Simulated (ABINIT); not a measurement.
# HfMoC2 (P4/mmm) in ABINIT: reference runs

Aim: a first look at HfMoC2 with PBE, on the cell as given and on a disturbed one.

Program: ABINIT 10.8.3 (patched build). These are calculated values, not measurements. Logs are shortened: lines on timing, memory, paths and dates and some standing lists are left out, and cuts for length are marked. The log counts tension as positive stress, the text compression.

## (1) The structure

Symmetry: P4/mmm, No. 123, tetragonal system. Conventional cell: a = 3.191 Å, b = 3.191 Å, c = 4.485 Å, α = 90.00°, β = 90.00°, γ = 90.00°. Hf (site symmetry 4/mmm) is surrounded by 6 C at 2.24 to 2.26 Å. Mo (site symmetry 4/mmm) has 6 C at 2.24 to 2.26 Å as nearest neighbours. C (site symmetry 4/mmm) is surrounded by 2 Mo at 2.24 Å and 4 Hf at 2.26 Å. Around C (site symmetry 4/mmm) lie 2 Hf at 2.24 Å and 4 Mo at 2.26 Å.

The cell comes from a database or a generator and needn't be the stable form of this composition.

## (2) Single point, PBE

The input, run.abi:

```
# Pseudopotentials
pp_dirpath "./"
pseudos "Hf.GGA_PBE-JTH.xml, Mo.GGA_PBE-JTH.xml, C.GGA_PBE-JTH.xml"

# Structure
acell 3*1.0 Angstrom
rprim
     3.1914230000     0.0000000000     0.0000000000
     0.0000000000     3.1914230000     0.0000000000
     0.0000000000     0.0000000000     4.4851640000
ntypat 3
znucl 72 42 6
natom 4
typat 1 2 3 3
xcart
     0.0000000000     0.0000000000     0.0000000000
     1.5957115000     1.5957115000     2.2425820000
     1.5957115000     1.5957115000     0.0000000000
     0.0000000000     0.0000000000     2.2425820000 Angstrom

# Plane-wave basis
ecut 517.016339 eV
pawecutdg 38.0
pawxcdev 0

# k points
kptopt 1
ngkpt 8 8 6
nshiftk 1
shiftk 0.0 0.0 0.0

# Exchange and correlation
ixc 11

# Bands and occupations
nband 21
occopt 3
tsmear 0.05 eV

# SCF cycle
nstep 100
tolvrs 1.0e-9

# Output
iomode 3
prtwf 0
prteig 0
prtebands 0
prtden 1
prtvha 1
prtvclmb 1
prtpot 1
```

Potentials or basis: JTH PAW PBE v2.0.

Launch:

```bash
$ abinit run.abi > log 2>&1
```

run.abo:

```text
.Version 10.8.3 of ABINIT
 Symmetries : space group P4/m m m (#123); Bravais tP (primitive tetrag.)
================================================================================
 Values of the parameters that define the memory need of the present run
     intxc =       0    ionmov =       0      iscf =      17    lmnmax =      18
     lnmax =       6     mgfft =      36  mpssoang =       3    mqgrid =    3001
     natom =       4  nloc_mem =       2    nspden =       1   nspinor =       1
    nsppol =       1      nsym =      16    n1xccc =       1    ntypat =       3
    occopt =       3   xclevel =       2
       mpw =        1240          nfft =       20736          nkpt =          60
 PAW method is used; the additional fine FFT grid is defined by:
   mgfftf=        48    nfftf =     62208
================================================================================
================================================================================

--------------------------------------------------------------------------------
------------- Echo of variables that govern the present computation ------------
--------------------------------------------------------------------------------
 -outvars: echo values of preprocessed input variables --------
            acell      1.8897261259E+00  1.8897261259E+00  1.8897261259E+00 Bohr
              amu      1.78490000E+02  9.59400000E+01  1.20110000E+01
             ecut      1.90000000E+01 Hartree
                       outvar_i_n : Printing only first  50 k-points.
              ixc          11
                       outvar_i_n : Printing only first  50 k-points.
         kptrlatt        8    0    0      0    8    0      0    0    6
          kptrlen      4.82473234E+01
            natom           4
            nband          21
            ngfft          24      24      36
          ngfftdg          36      36      48
             nkpt          60
            nstep         100
             nsym          16
           ntypat           3
                       prtocc : prtvol=0, do not print more k-points.
           occopt           3
        pawecutdg      3.80000000E+01 Hartree
         pawxcdev           0
        prtebands           0
           prteig           0
           prtpot           1
         prtvclmb           1
           prtvha           1
            prtwf           0
            rprim      3.1914230000E+00  0.0000000000E+00  0.0000000000E+00
                       0.0000000000E+00  3.1914230000E+00  0.0000000000E+00
                       0.0000000000E+00  0.0000000000E+00  4.4851640000E+00
          spgroup         123
           tolvrs      1.00000000E-09
           tsmear      1.83746611E-03 Hartree
            typat      1  2  3  3
           useylm           1
                       outvars : Printing only first  50 k-points.
           xangst      0.0000000000E+00  0.0000000000E+00  0.0000000000E+00
                       1.5957115000E+00  1.5957115000E+00  2.2425820000E+00
                       1.5957115000E+00  1.5957115000E+00  0.0000000000E+00
                       0.0000000000E+00  0.0000000000E+00  2.2425820000E+00
            xcart      0.0000000000E+00  0.0000000000E+00  0.0000000000E+00
                       3.0154577110E+00  3.0154577110E+00  4.2378657949E+00
                       3.0154577110E+00  3.0154577110E+00  0.0000000000E+00
                       0.0000000000E+00  0.0000000000E+00  4.2378657949E+00
             xred      0.0000000000E+00  0.0000000000E+00  0.0000000000E+00
                       5.0000000000E-01  5.0000000000E-01  5.0000000000E-01
                       5.0000000000E-01  5.0000000000E-01  0.0000000000E+00
                       0.0000000000E+00  0.0000000000E+00  5.0000000000E-01
            znucl       72.00000   42.00000    6.00000

================================================================================

 chkinp: Checking input parameters for consistency.

================================================================================
== DATASET  1 ==================================================================

--- !DatasetInfo
iteration_state: {dtset: 1, }
dimensions: {natom: 4, nkpt: 60, mband: 21, nsppol: 1, nspinor: 1, nspden: 1, mpw: 1240, }
cutoff_energies: {ecut:  19.0, pawecutdg:  38.0, }
electrons: {nelect:   3.40000000E+01, charge:   0.00000000E+00, occopt:   3.00000000E+00, tsmear:   1.83746611E-03, }
meta: {optdriver: 0, ionmov: 0, optcell: 0, iscf: 17, paral_kgb: 0, }
...

 Exchange-correlation functional for the present dataset will be:
  GGA: Perdew-Burke-Ernzerhof functional - ixc=11
  J.P.Perdew, K.Burke, M.Ernzerhof, PRL 77, 3865 (1996)

 Real(R)+Recip(G) space primitive vectors, cartesian coordinates (Bohr,Bohr^-1):
 R(1)=  6.0309154  0.0000000  0.0000000  G(1)=  0.1658123  0.0000000  0.0000000
 R(2)=  0.0000000  6.0309154  0.0000000  G(2)=  0.0000000  0.1658123  0.0000000
 R(3)=  0.0000000  0.0000000  8.4757316  G(3)=  0.0000000  0.0000000  0.1179839
 Unit cell volume ucvol=  3.0827881E+02 bohr^3
 Angles (23,13,12)=  9.00000000E+01  9.00000000E+01  9.00000000E+01 degrees

 Coarse grid specifications (used for wave-functions):

 getcut: wavevector=  0.0000  0.0000  0.0000  ngfft=  24  24  36
         ecut(hartree)=     19.000   => boxcut(ratio)=   2.02808

 Fine grid specifications (used for densities):

 getcut: wavevector=  0.0000  0.0000  0.0000  ngfft=  36  36  48
         ecut(hartree)=     38.000   => boxcut(ratio)=   2.04083

[... 51 lines left out ...]
 ETOT 15  -130.42767084901    -3.288E-08 6.023E-04 8.121E-10

 At SCF step   15       nres2   =  8.12E-10 < tolvrs=  1.00E-09 =>converged.

 Cartesian components of stress tensor (hartree/bohr^3)
  sigma(1 1)= -9.08958215E-06  sigma(3 2)=  0.00000000E+00
  sigma(2 2)= -9.08958215E-06  sigma(3 1)=  0.00000000E+00
  sigma(3 3)=  1.36586392E-04  sigma(2 1)=  0.00000000E+00

--- !ResultsGS
iteration_state: {dtset: 1, }
comment   : Summary of ground state results
lattice_vectors:
- [  6.0309154,   0.0000000,   0.0000000, ]
- [  0.0000000,   6.0309154,   0.0000000, ]
- [  0.0000000,   0.0000000,   8.4757316, ]
lattice_lengths: [   6.03092,    6.03092,    8.47573, ]
lattice_angles: [ 90.000,  90.000,  90.000, ] # degrees, (23, 13, 12)
lattice_volume:   3.0827881E+02
convergence: {deltae: -3.288E-08, res2:  8.121E-10, residm:  6.023E-04, diffor: null, }
etotal    :  -1.30427671E+02
entropy   :   0.00000000E+00
fermie    :   2.46733671E-01
cartesian_stress_tensor: # hartree/bohr^3
- [ -9.08958215E-06,   0.00000000E+00,   0.00000000E+00, ]
- [  0.00000000E+00,  -9.08958215E-06,   0.00000000E+00, ]
- [  0.00000000E+00,   0.00000000E+00,   1.36586392E-04, ]
pressure_GPa:  -1.1612E+00
xred      :
- [  0.0000E+00,   0.0000E+00,   0.0000E+00, Hf]
- [  5.0000E-01,   5.0000E-01,   5.0000E-01, Mo]
- [  5.0000E-01,   5.0000E-01,   0.0000E+00,  C]
- [  0.0000E+00,   0.0000E+00,   5.0000E-01,  C]
cartesian_forces: # hartree/bohr
- [ -0.00000000E+00,  -0.00000000E+00,  -0.00000000E+00, ]
- [ -0.00000000E+00,  -0.00000000E+00,  -0.00000000E+00, ]
- [ -0.00000000E+00,  -0.00000000E+00,  -0.00000000E+00, ]
- [ -0.00000000E+00,  -0.00000000E+00,  -0.00000000E+00, ]
force_length_stats: {min:   0.00000000E+00, max:   0.00000000E+00, mean:   0.00000000E+00, }
...

 Integrated electronic density in atomic spheres:
 ------------------------------------------------
 Atom  Sphere_radius  Integrated_density
    1        2.41119          9.74585795
    2        2.20740         11.18108924
    3        1.50737          2.44275746
    4        1.50737          2.40698555

================================================================================

 ----iterations are completed or convergence reached----

 Mean square residual over all n,k,spin=   16.466E-07; max=  60.228E-05
 reduced coordinates (array xred) for    4 atoms
       0.000000000000      0.000000000000      0.000000000000
       0.500000000000      0.500000000000      0.500000000000
       0.500000000000      0.500000000000      0.000000000000
       0.000000000000      0.000000000000      0.500000000000
 rms dE/dt=  0.0000E+00; max dE/dt=  0.0000E+00; dE/dt below (all hartree)
    1       0.000000000000      0.000000000000      0.000000000000
    2       0.000000000000      0.000000000000      0.000000000000
    3       0.000000000000      0.000000000000      0.000000000000
    4       0.000000000000      0.000000000000      0.000000000000

 cartesian coordinates (angstrom) at end:
    1      0.00000000000000     0.00000000000000     0.00000000000000
    2      1.59571150000000     1.59571150000000     2.24258200000000
    3      1.59571150000000     1.59571150000000     0.00000000000000
    4      0.00000000000000     0.00000000000000     2.24258200000000

 cartesian forces (hartree/bohr) at end:
    1     -0.00000000000000    -0.00000000000000    -0.00000000000000
    2     -0.00000000000000    -0.00000000000000    -0.00000000000000
    3     -0.00000000000000    -0.00000000000000    -0.00000000000000
    4     -0.00000000000000    -0.00000000000000    -0.00000000000000
 frms,max,avg= 0.0000000E+00 0.0000000E+00   0.000E+00  0.000E+00  0.000E+00 h/b

 cartesian forces (eV/Angstrom) at end:
    1     -0.00000000000000    -0.00000000000000    -0.00000000000000
    2     -0.00000000000000    -0.00000000000000    -0.00000000000000
    3     -0.00000000000000    -0.00000000000000    -0.00000000000000
    4     -0.00000000000000    -0.00000000000000    -0.00000000000000
 frms,max,avg= 0.0000000E+00 0.0000000E+00   0.000E+00  0.000E+00  0.000E+00 e/A
 length scales=  1.889726125908  1.889726125908  1.889726125908 bohr
              =  1.000000000000  1.000000000000  1.000000000000 angstroms
 Fermi (or HOMO) energy (hartree) =   0.24673   Average Vxc (hartree)=  -0.46892
 Eigenvalues (hartree) for nkpt=  60  k points:
 kpt#   1, nband= 21, wtk=  0.00260, kpt=  0.0000  0.0000  0.0000 (reduced coord)
  -2.03333   -2.01143   -1.07924   -1.07708   -1.07708   -0.86829   -0.85752   -0.85752
  -0.25079   -0.18655    0.09974    0.10873    0.19724    0.19724    0.20196    0.20196
   0.23233    0.23331    0.24937    0.25022    0.25037
      occupation numbers for kpt#   1
   2.00000    2.00000    2.00000    2.00000    2.00000    2.00000    2.00000    2.00000
   2.00000    2.00000    2.00000    2.00000    2.00000    2.00000    2.00000    2.00000
   1.99921    1.99866    0.38508    0.26037    0.24301
 prteigrs : prtvol=0 or 1, do not print more k-points.

--- !EnergyTerms
iteration_state     : {dtset: 1, }
comment             : Components of total free energy in Hartree
kinetic             :  2.14992933772086E+01
hartree             :  1.71222353304696E+01
xc                  : -1.72093944412321E+01
Ewald energy        : -1.13237750137536E+02
psp_core            :  1.42587431225301E+01
local_psp           : -4.29738649199541E+01
PAW spherical_terms : -9.88647356107101E+00
internal            : -1.30427211229585E+02
'-kT*entropy'       : -4.56637445879652E-04
total_energy        : -1.30427667867031E+02
total_energy_eV     : -3.54911764749230E+03
...

--- !EnergyTermsDC
iteration_state     : {dtset: 1, }
comment             : '"Double-counting" decomposition of free energy'
band_energy         : -1.88985559123293E+01
Ewald energy        : -1.13237750137536E+02
psp_core            :  1.42587431225301E+01
xc_dc               : -2.08947374915908E+01
PAW spherical_terms :  8.34508620735910E+00
internal            : -1.30427214211567E+02
'-kT*entropy'       : -4.56637445879652E-04
total_energy_dc     : -1.30427670849013E+02
total_energy_dc_eV  : -3.54911772863617E+03
...

--- !EnergyTermsWithPAWCore
iteration_state     : {dtset: 1, }
comment             : 'Components of total free energy, including PAW core contributions'
Total energy        : -1.92037671849217E+04
Total energy DC     : -1.92037671879037E+04
Total energy (eV)   : -5.22561126246800E+05
Total energy DC (eV): -5.22561126327944E+05
...

 Cartesian components of stress tensor (hartree/bohr^3)
  sigma(1 1)= -9.08958215E-06  sigma(3 2)=  0.00000000E+00
  sigma(2 2)= -9.08958215E-06  sigma(3 1)=  0.00000000E+00
  sigma(3 3)=  1.36586392E-04  sigma(2 1)=  0.00000000E+00

-Cartesian components of stress tensor (GPa)         [Pressure= -1.1612E+00 GPa]
- sigma(1 1)= -2.67424740E-01  sigma(3 2)=  0.00000000E+00
- sigma(2 2)= -2.67424740E-01  sigma(3 1)=  0.00000000E+00
- sigma(3 3)=  4.01851038E+00  sigma(2 1)=  0.00000000E+00

== END DATASET(S) ==============================================================
================================================================================

 -outvars: echo values of variables after computation  --------
            acell      1.8897261259E+00  1.8897261259E+00  1.8897261259E+00 Bohr
           etotal     -1.3042767085E+02
            fcart     -0.0000000000E+00 -0.0000000000E+00 -0.0000000000E+00
                      -0.0000000000E+00 -0.0000000000E+00 -0.0000000000E+00
                      -0.0000000000E+00 -0.0000000000E+00 -0.0000000000E+00
                      -0.0000000000E+00 -0.0000000000E+00 -0.0000000000E+00
            rprim      3.1914230000E+00  0.0000000000E+00  0.0000000000E+00
                       0.0000000000E+00  3.1914230000E+00  0.0000000000E+00
                       0.0000000000E+00  0.0000000000E+00  4.4851640000E+00
           strten     -9.0895821524E-06 -9.0895821524E-06  1.3658639178E-04
                       0.0000000000E+00  0.0000000000E+00  0.0000000000E+00
           xangst      0.0000000000E+00  0.0000000000E+00  0.0000000000E+00
                       1.5957115000E+00  1.5957115000E+00  2.2425820000E+00
                       1.5957115000E+00  1.5957115000E+00  0.0000000000E+00
                       0.0000000000E+00  0.0000000000E+00  2.2425820000E+00
             xred      0.0000000000E+00  0.0000000000E+00  0.0000000000E+00
                       5.0000000000E-01  5.0000000000E-01  5.0000000000E-01
                       5.0000000000E-01  5.0000000000E-01  0.0000000000E+00
                       0.0000000000E+00  0.0000000000E+00  5.0000000000E-01
 Calculation completed.
```

Run time: 64 s. Hardware: 1 thread of Arm Neoverse V2, shared host; peak memory 0.16 GiB.

What came out:

```yaml
Free_energy: -3549.1177 eV
Pressure: -1.2 GPa
Band_gap_on_the_k_mesh: none (metal or under the smearing width)
Valence_electrons_inside_the_program's_atomic_spheres: Hf 9.75; Mo 11.18; C 2.44, 2.41
```

Levels at points of the mesh, in eV from the Fermi level:
| k point | band 15 | band 16 | band 17 | band 18 | band 19 | band 20 |
| --- | --- | --- | --- | --- | --- | --- |
| (0.00, 0.00, 0.00) | -1.22 | -1.22 | -0.39 | -0.37 | 0.07 | 0.09 |
| (0.50, 0.00, 0.00) | -3.78 | -3.69 | -0.41 | 0.96 | 2.20 | 3.14 |
| (0.50, 0.50, 0.00) | -1.27 | -1.06 | -1.06 | -0.96 | 1.09 | 1.40 |
| (0.00, 0.00, 0.50) | -2.20 | -1.73 | -1.73 | -1.39 | -0.28 | 2.09 |
| (0.50, 0.00, 0.50) | -4.35 | -4.25 | 1.02 | 1.07 | 1.76 | 4.56 |
| (0.50, 0.50, 0.50) | -4.20 | -4.19 | 1.09 | 1.09 | 1.41 | 3.13 |

Spin-orbit coupling is left out, which matters for the levels of Hf.

[end of part 1 of 2]
